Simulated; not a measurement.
# FePt3: tests of the settings

This session on FePt3 sets out to see how the mixing preconditioner moves the results.

Program: an electronic-structure code. Level of theory: DFT PBE, scalar-relativistic, plane waves, PAW. These are calculated values, not measurements.

2 further runs of the same task are left out: 1 for a broken database entry, 1 set aside as unsound or not needed.

## (1) The structure to begin with

Symmetry: Pm-3m, No. 221, cubic system. The conventional cell has a = 3.864 Å, b = 3.864 Å, c = 3.864 Å, α = 90.00°, β = 90.00°, γ = 90.00°. Fe (site symmetry m-3m) is surrounded by 12 Pt at 2.73 Å. Pt (site symmetry 4/mmm) has 4 Fe at 2.73 Å and 8 Pt at 2.73 Å as nearest neighbours.

Structure file:

```cif
data_structure
_symmetry_space_group_name_H-M 'P 1'
_symmetry_Int_Tables_number 1
_cell_length_a 3.8640
_cell_length_b 3.8640
_cell_length_c 3.8640
_cell_angle_alpha 90.000
_cell_angle_beta 90.000
_cell_angle_gamma 90.000
_cell_volume 57.69
loop_
_atom_site_label
_atom_site_type_symbol
_atom_site_fract_x
_atom_site_fract_y
_atom_site_fract_z
_atom_site_occupancy
Fe1 Fe 0.00000 0.00000 0.00000 1
Pt1 Pt 0.00000 0.50000 0.50000 1
Pt2 Pt 0.50000 0.00000 0.50000 1
Pt3 Pt 0.50000 0.50000 0.00000 1
```

The structure comes from the Crystallography Open Database; it is used as listed.

## (2) The base input

Contents of input.yaml:

```yaml
crystal:
  lattice:
    - [3.864, 0.0, 0.0]
    - [0.0, 3.864, 0.0]
    - [0.0, 0.0, 3.864]
  atoms:
    - { symbol: Fe, position: [0.0, 0.0, 0.0], spin: 3.64 }
    - { symbol: Pt, position: [0.0, 0.5, 0.5], spin: 0.47 }
    - { symbol: Pt, position: [0.5, 0.0, 0.5], spin: 0.47 }
    - { symbol: Pt, position: [0.5, 0.5, 0.0], spin: 0.47 }
basis:
  ecutwfc: 420
kpoints:
  mp_grid: { grid: [12, 12, 12] }
hamiltonian:
  xc: pbe
scf:
  occupations: { method: gaussian, width: 0.1 }
output:
  forces: true
  stress: true
  eigenvalues: true
  populations: true
magnetization:
  spin_polarized: true
```


## (3) Mixing preconditioner set to none

Contents of input.yaml:

```yaml
crystal:
  lattice:
    - [3.864, 0.0, 0.0]
    - [0.0, 3.864, 0.0]
    - [0.0, 0.0, 3.864]
  atoms:
    - { symbol: Fe, position: [0.0, 0.0, 0.0], spin: 3.6 }
    - { symbol: Pt, position: [0.0, 0.5, 0.5], spin: 0.42 }
    - { symbol: Pt, position: [0.5, 0.0, 0.5], spin: 0.42 }
    - { symbol: Pt, position: [0.5, 0.5, 0.0], spin: 0.42 }
basis:
  ecutwfc: 420
kpoints:
  mp_grid: { grid: [12, 12, 12] }
hamiltonian:
  xc: pbe
scf:
  occupations: { method: gaussian, width: 0.1 }
  mixing: { preconditioner: none }
  max_iter: 120
  lower_state_search: "off"
  initial_density: { chi_scale: 0, normalization: atom }
output:
  forces: true
  stress: true
  eigenvalues: true
  populations: true
magnetization:
  spin_polarized: true
```

On the command line:

```sh
$ dft run input.yaml --threads 1 --pin off --max-ram 2560MiB --backend cpu --events-out ev --progress --plain --runs-dir out
```

Output:

```text
Warning: RAYON_NUM_THREADS=1 ignored (pool sized by the plan → 1); use --threads N
Engine: dft, x86_64-unknown-linux-gnu
Pseudopotentials: kind: paw
Pseudopotential: Fe, paw, valence charge 16, recommended cutoff 420 eV (normal), Fe.paw
Pseudopotential: Pt, paw, valence charge 18, recommended cutoff 420 eV (normal), Pt.paw
Functional definition: PBE
  parameter kappa = 0.804
  parameter beta = 0.06672455060314922
  exchange = pbe_x(kappa = kappa, mu = beta*pi^2/3)
  correlation = pbe_c(beta = beta)
Crystal: 4 atoms, lattice volume = 57.691 Å³
Basis set: ecut = 420 eV, 1141 PW (Γ), exchange–correlation on 54×54×54 points (8 copies of the dense FFT grid, shifted against one another)
Bands: 45, of which v1, the nominal top of the filled ones, is band 35 counted from 1 (34 counted from 0)
Symmetry: 48 space group operations
Space group: Pm-3m (ITA 221), of the structure as read, at distance tolerance 3.9e-5 Å
Magnetic group: BNS 221.92 (UNI 1594), of the structure as read, at distance tolerance 3.9e-5 Å
k-points: 84 of 1728
Non-local potential: Fe, projectors of the file, l = 0: 3, l = 1: 2, l = 2: 3, l = 3: 1
Non-local potential: Pt, projectors of the file, l = 0: 3, l = 1: 2, l = 2: 2, l = 3: 1
PAW form: soft (Blöchl's): semilocal exchange-correlation on the pseudo side does not see the compensation charge
PAW one-centre angular grid: Fe, 590 points (default); XC on 64 Gauss nodes
PAW one-centre angular grid: Pt, 590 points (default); XC on 64 Gauss nodes
Initial density: superposition of atomic densities (neutral atoms: chi_scale 0, normalization atom)
Starting moments: Σ|m| = 4.86 μB on 4 of 4 sites
Initial wavefunctions: pseudopotential atomic-orbital guess
Functional: x = pbe(κ = 0.804, μ = 0.2195149727645171), c = pbe(β = 0.06672455060314922)
SCF iter   1: F=—  HF=-42054.195311 eV  |F-HF|=—  |Δ(HF+E_count)|=         —  Δρ=2.18e-1 (↑7.81e-2 ↓2.18e-1)  dr2=5.55e1  dr2_m=5.15e0  M=2.500 μB ∫|m|=2.563 μB  β_m=0.30  ethr=3.10e-3  ⟨swp⟩=5.7  Hψ=24586  notcnv=0  defer=57
SCF iter   2: F=—  HF=-42085.625195 eV  |F-HF|=—  |Δ(HF+E_count)|=    3.14e1  Δρ=4.74e-1 (↑4.74e-1 ↓2.19e-1)  dr2=3.34e2  dr2_m=1.07e1  M=0.624 μB ∫|m|=0.637 μB  β_m=0.30  ethr=3.10e-3  ⟨swp⟩=4.0  Hψ=17678  notcnv=0  defer=444
SCF iter   3: F=—  HF=-42050.156909 eV  |F-HF|=—  |Δ(HF+E_count)|=    3.55e1  Δρ=1.11e-1 (↑2.28e-2 ↓1.11e-1)  dr2=5.42e0  dr2_m=2.23e0  M=4.179 μB ∫|m|=4.213 μB  β_m=0.30  ethr=3.10e-3  ⟨swp⟩=4.0  Hψ=17916  notcnv=0  defer=632
SCF iter   4: F=—  HF=-42050.870867 eV  |F-HF|=—  |Δ(HF+E_count)|=   7.14e-1  Δρ=1.04e-1 (↑5.62e-2 ↓1.04e-1)  dr2=1.81e1  dr2_m=3.65e-1  M=2.652 μB ∫|m|=2.754 μB  β_m=0.30  ethr=3.10e-3  ⟨swp⟩=2.5  Hψ=11538  notcnv=1  defer=519
SCF iter   5: F=—  HF=-42050.913823 eV  |F-HF|=—  |Δ(HF+E_count)|=   4.30e-2  Δρ=1.33e-1 (↑2.03e-2 ↓1.33e-1)  dr2=1.39e1  dr2_m=2.32e0  M=4.241 μB ∫|m|=4.316 μB  β_m=0.30  ethr=3.10e-3  ⟨swp⟩=2.4  Hψ=10763  notcnv=0  defer=536
SCF iter   6: F=—  HF=-42050.178226 eV  |F-HF|=—  |Δ(HF+E_count)|=   7.36e-1  Δρ=2.90e-2 (↑2.90e-2 ↓1.18e-2)  dr2=1.00e0  dr2_m=8.15e-2  M=3.608 μB ∫|m|=3.716 μB  β_m=1.00  ethr=3.10e-3  ⟨swp⟩=2.1  Hψ=10359  notcnv=0  defer=618
SCF iter   7: F=—  HF=-42050.208658 eV  |F-HF|=—  |Δ(HF+E_count)|=   3.04e-2  Δρ=5.29e-2 (↑1.80e-2 ↓5.29e-2)  dr2=1.21e0  dr2_m=6.22e-1  M=4.313 μB ∫|m|=4.431 μB  β_m=1.00  ethr=1.43e-3  ⟨swp⟩=2.0  Hψ=8940  notcnv=0  defer=584
SCF iter   8: F=—  HF=-42050.097906 eV  |F-HF|=—  |Δ(HF+E_count)|=   1.11e-1  Δρ=1.12e-2 (↑1.02e-2 ↓1.12e-2)  dr2=3.48e-1  dr2_m=1.59e-3  M=4.368 μB ∫|m|=4.498 μB  β_m=1.00  ethr=1.43e-3  ⟨swp⟩=2.0  Hψ=8727  notcnv=0  defer=524
SCF iter   9: F=—  HF=-42050.172069 eV  |F-HF|=—  |Δ(HF+E_count)|=   7.42e-2  Δρ=6.99e-3 (↑6.99e-3 ↓4.41e-3)  dr2=9.47e-2  dr2_m=1.50e-3  M=4.356 μB ∫|m|=4.495 μB  β_m=0.30  ethr=4.96e-4  ⟨swp⟩=1.1  Hψ=7771  notcnv=0  defer=521
Mixer restart at iter 9: flushing history
spin-set hold released at iteration 9 (site moments contracting): the magnetisation degrees of freedom join the quasi-Newton model from the next iteration; the mixer history was flushed
SCF iter  10: F=—  HF=-42050.341394 eV  |F-HF|=—  |Δ(HF+E_count)|=   1.69e-1  Δρ=6.47e-2 (↑1.28e-2 ↓6.47e-2)  dr2=3.61e0  dr2_m=4.91e-1  M=3.684 μB ∫|m|=3.865 μB  β_m=0.09  ethr=1.35e-4  ⟨swp⟩=2.0  Hψ=13518  notcnv=0  defer=519  recentre
SCF iter  11: F=—  HF=-42050.193678 eV  |F-HF|=—  |Δ(HF+E_count)|=   1.48e-1  Δρ=7.93e-3 (↑6.73e-3 ↓7.93e-3)  dr2=1.66e-1  dr2_m=7.26e-4  M=4.384 μB ∫|m|=4.524 μB  β_m=0.02  ethr=1.35e-4  ⟨swp⟩=2.0  Hψ=11667  notcnv=0  defer=518
SCF iter  12: F=—  HF=-42050.201961 eV  |F-HF|=—  |Δ(HF+E_count)|=   8.28e-3  Δρ=4.29e-3 (↑4.29e-3 ↓3.55e-3)  dr2=6.12e-3  dr2_m=5.15e-3  M=4.312 μB ∫|m|=4.455 μB  β_m=0.12  ethr=1.35e-4  ⟨swp⟩=1.0  Hψ=7313  notcnv=0  defer=516
SCF iter  13: F=—  HF=-42050.224566 eV  |F-HF|=—  |Δ(HF+E_count)|=   2.26e-2  Δρ=3.49e-3 (↑3.49e-3 ↓2.30e-3)  dr2=1.57e-2  dr2_m=1.06e-3  M=4.340 μB ∫|m|=4.485 μB  β_m=0.53  ethr=8.75e-6  ⟨swp⟩=2.0  Hψ=8195  notcnv=0  defer=516
SCF iter  14: F=—  HF=-42050.261615 eV  |F-HF|=—  |Δ(HF+E_count)|=   3.70e-2  Δρ=7.72e-3 (↑1.95e-3 ↓7.72e-3)  dr2=4.18e-2  dr2_m=8.91e-3  M=4.385 μB ∫|m|=4.536 μB  β_m=0.66  ethr=8.75e-6  ⟨swp⟩=2.0  Hψ=12548  notcnv=0  defer=516
SCF iter  15: F=—  HF=-42050.262964 eV  |F-HF|=—  |Δ(HF+E_count)|=   1.35e-3  Δρ=8.10e-3 (↑2.32e-3 ↓8.10e-3)  dr2=4.62e-2  dr2_m=1.07e-2  M=4.391 μB ∫|m|=4.544 μB  β_m=0.83  ethr=8.75e-6  ⟨swp⟩=1.2  Hψ=7089  notcnv=0  defer=516
SCF iter  16: F=—  HF=-42050.263048 eV  |F-HF|=—  |Δ(HF+E_count)|=   8.43e-5  Δρ=6.97e-3 (↑1.74e-3 ↓6.97e-3)  dr2=3.72e-2  dr2_m=6.20e-3  M=4.391 μB ∫|m|=4.545 μB  β_m=0.91  ethr=8.75e-6  ⟨swp⟩=1.0  Hψ=7057  notcnv=0  defer=516
SCF iter  17: F=—  HF=-42050.262170 eV  |F-HF|=—  |Δ(HF+E_count)|=   8.78e-4  Δρ=3.89e-3 (↑1.45e-3 ↓3.89e-3)  dr2=1.19e-2  dr2_m=2.44e-3  M=4.379 μB ∫|m|=4.535 μB  β_m=0.96  ethr=8.75e-6  ⟨swp⟩=1.7  Hψ=7766  notcnv=0  defer=516
SCF iter  18: F=—  HF=-42050.262506 eV  |F-HF|=—  |Δ(HF+E_count)|=   3.35e-4  Δρ=1.22e-3 (↑4.44e-4 ↓1.22e-3)  dr2=1.58e-3  dr2_m=1.03e-4  M=4.364 μB ∫|m|=4.524 μB  β_m=0.84  ethr=8.75e-6  ⟨swp⟩=1.9  Hψ=8627  notcnv=0  defer=516
SCF iter  19: F=—  HF=-42050.262404 eV  |F-HF|=—  |Δ(HF+E_count)|=   1.02e-4  Δρ=4.02e-4 (↑6.77e-5 ↓4.02e-4)  dr2=1.57e-4  dr2_m=2.20e-5  M=4.371 μB ∫|m|=4.532 μB  β_m=0.75  ethr=2.26e-6  ⟨swp⟩=1.5  Hψ=8304  notcnv=0  defer=516
SCF iter  20: F=—  HF=-42050.262416 eV  |F-HF|=—  |Δ(HF+E_count)|=   1.20e-5  Δρ=5.45e-4 (↑1.22e-4 ↓5.45e-4)  dr2=3.07e-4  dr2_m=2.96e-5  M=4.378 μB ∫|m|=4.538 μB  β_m=0.75  ethr=2.24e-7  ⟨swp⟩=1.8  Hψ=7660  notcnv=0  defer=516
SCF iter  21: F=—  HF=-42050.262405 eV  |F-HF|=—  |Δ(HF+E_count)|=   1.08e-5  Δρ=9.16e-6 (↑5.56e-6 ↓9.16e-6)  dr2=5.30e-8  dr2_m=1.84e-8  M=4.374 μB ∫|m|=4.535 μB  β_m=0.81  ethr=2.24e-7  ⟨swp⟩=1.0  Hψ=7075  notcnv=0  defer=516
SCF iter  22: F=—  HF=-42050.262409 eV  |F-HF|=—  |Δ(HF+E_count)|=   3.49e-6  Δρ=3.15e-6 (↑1.83e-6 ↓3.15e-6)  dr2=7.53e-9  dr2_m=1.29e-9  M=4.374 μB ∫|m|=4.535 μB  β_m=0.84  ethr=7.58e-11  ⟨swp⟩=7.8  Hψ=33072  notcnv=0
SCF iter  23: F=-42050.262409 eV  HF=-42050.262409 eV  |F-HF|=2.18e-9  |Δ(HF+E_count)|=   1.82e-9  Δρ=1.52e-6 (↑5.57e-7 ↓1.52e-6)  dr2=2.31e-9  dr2_m=2.06e-10  M=4.374 μB ∫|m|=4.535 μB  ethr=1.08e-11  ⟨swp⟩=1.5  Hψ=18047  notcnv=0
SCF 1 converged in 23 iterations: F = -42050.262409 eV  dr2 = 2.31e-9
SCF converged after 23 iterations
Magnetization: 4.3742 μB (37.1871 up, 32.8129 down)
Absolute magnetization: 4.5354 μB (∫|ρ↑−ρ↓|, with the PAW one-centre terms)
Spin contamination: 0.0988 ħ² per cell (⟨S²⟩ above its minimum at these occupations)
Per-site moments (μB) at R_I (Å): [(3.2690781874309107, 1.127057498533238), (0.383890756222058, 1.127057498533238), (0.38389075622205865, 1.127057498533238), (0.3838907562220584, 1.127057498533238)]
Free energy (F): -42050.262409 eV
Harris-Foulkes:  -42050.262409 eV  (|F-HF|=2.18e-9)
Internal energy: -42050.242679 eV  (E = F + TS)
E sigma→0 (E₀):  -42050.252544 eV
Entropy (-TS):   -0.019730 eV (-4.932 meV/atom)
Fermi energy:    22.307425 eV
--- Per-component energies (eV) ---
  E_band       = -622.942995
  E_kinetic    = 2260.406743
  E_local      = -6564.655957  (includes V_loc(G=0)·N_el)
  E_nonlocal   = 822.198615
  E_hartree    = 2543.942247
  E_xc         = -903.824848
  E_vxc        = -1061.122693  (∫ρ·V_xc dr)
  E_paw        = -29730.518519  (= ΣΔE_a)
  E_vpaw       = -1167.654462  (= ΣTr[D̂ρ^β])
  E_aug_tail   = 0.001453  (compensation charges beyond the density's cutoff)
  E_ewald      = -10477.792411
  E_smearing   = -0.019730  (= −TS)
  E_closure    = 0.000000  (closes the sum)
  Σ components = -42050.262409   (vs F -42050.262409, Δ=0.00e0)
--- Forces (eV/Å), atoms counted from 1 ---
  atom   1  Fe    -0.00000000     0.00000000     0.00000000
  atom   2  Pt     0.00000000     0.00000000     0.00000000
  atom   3  Pt     0.00000000    -0.00000000     0.00000000
  atom   4  Pt     0.00000000     0.00000000     0.00000000
  max |Σ_I F_I| component: 2.29e-28 eV/Å
--- Stress (GPa, compression-positive) ---
        9.202658       0.000000       0.000000
        0.000000       9.202658       0.000000
       -0.000000       0.000000       9.202658
  P = ⅓ Tr σ = 9.2027 GPa (92.027 kbar)
--- Band table (eV; the first three rows and the last of 168) ---
  k-point 0 ↑: bands = ["-76.4676", "-76.4262", "-76.4262", "-67.3432", "-33.3773", "-33.3773", "-33.3773", "-30.8980", "-30.8980", "-30.8980", "-30.6538", "-30.6538", "-30.6538", "-30.5272", "-30.5272", "-30.5272", "12.0870", "14.8349", "15.4642", "15.4642", "15.6883", "15.6883", "15.6883", "18.3848", "18.3848", "18.3848", "19.8216", "19.8216", "21.2593", "21.2593", "21.2593", "21.4198", "21.4198", "22.2277", "22.7233", "22.7233", "22.7233", "23.8213", "23.8213", "23.8213", "30.6969", "30.6969", "31.9425", "33.0839", "33.0839"]
  k-point 1 ↑: bands = ["-76.4669", "-76.4268", "-76.4262", "-67.3432", "-33.3772", "-33.3772", "-33.3772", "-30.8946", "-30.8946", "-30.8923", "-30.6547", "-30.6547", "-30.6540", "-30.5340", "-30.5299", "-30.5299", "12.1797", "14.8959", "15.4936", "15.5352", "15.7225", "15.7427", "15.7427", "18.3349", "18.4229", "18.4229", "19.7766", "19.8342", "21.0473", "21.0473", "21.2546", "21.3203", "21.3997", "22.1433", "22.2986", "22.2986", "22.7235", "23.3766", "24.4096", "24.4096", "30.6537", "30.7875", "32.1285", "33.1504", "33.1504"]
  k-point 2 ↑: bands = ["-76.4651", "-76.4286", "-76.4262", "-67.3432", "-33.3769", "-33.3769", "-33.3767", "-30.8849", "-30.8849", "-30.8752", "-30.6577", "-30.6577", "-30.6547", "-30.5540", "-30.5374", "-30.5374", "12.4530", "15.0699", "15.5736", "15.7411", "15.8228", "15.9050", "15.9050", "18.1917", "18.5369", "18.5369", "19.6478", "19.8699", "20.4754", "20.4754", "21.0334", "21.2423", "21.3330", "21.7397", "21.7397", "21.9077", "22.3490", "22.7242", "25.4185", "25.4185", "30.4897", "30.5327", "33.1228", "33.1228", "33.2332"]
  k-point 83 ↓: bands = ["-76.2088", "-76.2088", "-76.2088", "-63.6110", "-30.7655", "-30.5811", "-30.5811", "-30.5811", "-30.2870", "-30.2870", "-30.2401", "-30.2401", "-30.2401", "-29.7050", "-29.7050", "-29.7050", "15.3203", "15.3434", "15.3434", "15.3434", "18.3507", "18.3507", "18.3507", "19.2429", "19.2429", "19.2429", "20.0048", "20.0048", "21.5615", "21.5615", "21.5615", "21.7645", "22.5616", "22.5616", "22.5616", "23.1239", "23.1239", "23.1239", "23.3679", "23.3679", "28.0324", "28.0324", "28.0324", "29.8727", "37.0171"]
--- Löwdin populations: 4 sites ---
  site symbol       q [e]    m [muB]
     0     Fe     15.4281     3.2238
     1     Pt     17.9593     0.4096
     2     Pt     17.9593     0.4096
     3     Pt     17.9593     0.4096
  spilling = 0.009914 (of n_electrons = 70.000000)
```

Wall time 44 s (1 thread of Intel Xeon at 2.70GHz, shared host); peak memory 0.58 GiB.

Read-out: -10512.5631 eV/atom at zero smearing, pressure 9.20 GPa and no gap on the mesh. Site moments in spheres: Fe +3.27, Pt +0.38 (×3) μB; cell moment 4.37 μB.

[end of part 1 of 4]
